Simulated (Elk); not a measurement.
Here is an Elk 11.2.3 (patched build) calculation.

Contents of elk.in:

```
tasks
  0
  33
  43
  53

xctype
  20

rgkmax
  8.0

gmaxvr
  14.0

lmaxapw
  9

lmaxo
  8

nrmtscf
  1.5

nempty
  8

epspot
  1e-06

epsengy
  1e-05

maxscl
  120

stype
  3

swidth
  0.001837466

tforce
  .true.

plot3d
  0 0 0
  1 0 0
  0 1 0
  0 0 1
  10 10 85

tshift
  .false.

sppath
  './'

avec
  5.14933566272 0.00000000000 0.00000000000
  -2.57466783136 4.45945549653 0.00000000000
  0.00000000000 0.00000000000 44.71355682310

atoms
  2
  'Ru.in'
  3
  0.6666666700 0.3333333400 0.3169720090   0.000 0.000 0.000
  0.6666666700 0.3333333400 0.5000000000   0.000 0.000 0.000
  0.6666666700 0.3333333400 0.6830279910   0.000 0.000 0.000
  'Ir.in'
  2
  0.0000000000 0.0000000000 0.4084860045   0.000 0.000 0.000
  0.0000000000 0.0000000000 0.5915139955   0.000 0.000 0.000

ngridk
  8 8 1
```

File Ru.in:

```
 'Ru'                                       : spsymb
 'ruthenium'                                : spname
  -44.0000                                  : spzn
   184239.3393                              : spmass
  0.301511E-06    2.2400    45.0592    600    : rminsp, rmt, rmaxsp, nrmt
  15                                        : nstsp
   1   0   1   2.00000  T                   : nsp, lsp, ksp, occsp, spcore
   2   0   1   2.00000  T
   2   1   1   2.00000  T
   2   1   2   4.00000  T
   3   0   1   2.00000  T
   3   1   1   2.00000  T
   3   1   2   4.00000  T
   3   2   2   4.00000  T
   3   2   3   6.00000  T
   4   0   1   2.00000  F
   4   1   1   2.00000  F
   4   1   2   4.00000  F
   4   2   2   4.00000  F
   4   2   3   3.00000  F
   5   0   1   1.00000  F
   1                                        : apword
    0.1500   0  F                           : apwe0, apwdm, apwve
   0                                        : nlx
   6                                        : nlorb
   0   2                                    : lorbl, lorbord
    0.1500   0  F                           : lorbe0, lorbdm, lorbve
    0.1500   1  F
   1   2                                    : lorbl, lorbord
    0.1500   0  F                           : lorbe0, lorbdm, lorbve
    0.1500   1  F
   2   2                                    : lorbl, lorbord
    0.1500   0  F                           : lorbe0, lorbdm, lorbve
    0.1500   1  F
   0   2                                    : lorbl, lorbord
    0.1500   0  F                           : lorbe0, lorbdm, lorbve
   -2.8048   0  T
   1   2                                    : lorbl, lorbord
    0.1500   0  F                           : lorbe0, lorbdm, lorbve
   -1.6670   0  T
   2   2                                    : lorbl, lorbord
    0.1500   0  F                           : lorbe0, lorbdm, lorbve
   -0.1922   0  T
```

File Ir.in:

```
 'Ir'                                       : spsymb
 'iridium'                                  : spname
  -77.0000                                  : spzn
   350390.1562                              : spmass
  0.227921E-06    2.4100    45.0507    700    : rminsp, rmt, rmaxsp, nrmt
  22                                        : nstsp
   1   0   1   2.00000  T                   : nsp, lsp, ksp, occsp, spcore
   2   0   1   2.00000  T
   2   1   1   2.00000  T
   2   1   2   4.00000  T
   3   0   1   2.00000  T
   3   1   1   2.00000  T
   3   1   2   4.00000  T
   3   2   2   4.00000  T
   3   2   3   6.00000  T
   4   0   1   2.00000  T
   4   1   1   2.00000  T
   4   1   2   4.00000  T
   4   2   2   4.00000  T
   4   2   3   6.00000  T
   4   3   3   6.00000  F
   4   3   4   8.00000  F
   5   0   1   2.00000  T
   5   1   1   2.00000  F
   5   1   2   4.00000  F
   5   2   2   4.00000  F
   5   2   3   3.00000  F
   6   0   1   2.00000  F
   1                                        : apword
    0.1500   0  F                           : apwe0, apwdm, apwve
   0                                        : nlx
   7                                        : nlorb
   0   2                                    : lorbl, lorbord
    0.1500   0  F                           : lorbe0, lorbdm, lorbve
    0.1500   1  F
   1   2                                    : lorbl, lorbord
    0.1500   0  F                           : lorbe0, lorbdm, lorbve
    0.1500   1  F
   2   2                                    : lorbl, lorbord
    0.1500   0  F                           : lorbe0, lorbdm, lorbve
    0.1500   1  F
   3   2                                    : lorbl, lorbord
    0.1500   0  F                           : lorbe0, lorbdm, lorbve
    0.1500   1  F
   3   2                                    : lorbl, lorbord
    0.1500   0  F                           : lorbe0, lorbdm, lorbve
   -2.2294   0  T
   1   2                                    : lorbl, lorbord
    0.1500   0  F                           : lorbe0, lorbdm, lorbve
   -1.8716   0  T
   2   2                                    : lorbl, lorbord
    0.1500   0  F                           : lorbe0, lorbdm, lorbve
   -0.2478   0  T
```

Potentials or basis: APW+lo.

The run is started by

```console
$ OMP_NUM_THREADS=8 elk
```

**Question.** What does it give for the work function?

**Answer.** 5.29 eV.

**Question.** Predict the largest force.

**Answer.** 0.585 eV/Å.

**Question.** Predict the band gap on the k mesh.

**Answer.** None (metal or under the smearing width).

**Question.** Predict the density of states at the Fermi level.

**Answer.** 3.61 states/eV per cell.

Forces on the atoms (eV/Å):
```
Ru   0.000  0.000  0.305
Ir   0.000  0.000 -0.585
Ru   0.000  0.000  0.000
Ir   0.000  0.000  0.585
Ru   0.000  0.000 -0.305
```

Caveat: levels beside a vacuum are less certain in this program; with lmaxo under 10 this program's forces and energies of distorted or low-symmetry cells aren't converged; forces at this basis size can be off by some per cent; some core charge leaks from the spheres. The run has no spin-orbit coupling, so splittings on Ir are missing.

Cost: the PBE single point behind this (5 atoms in its input) took 80 s of wall time on 8 threads of Arm Neoverse V2. The host was shared, so the time is rough.
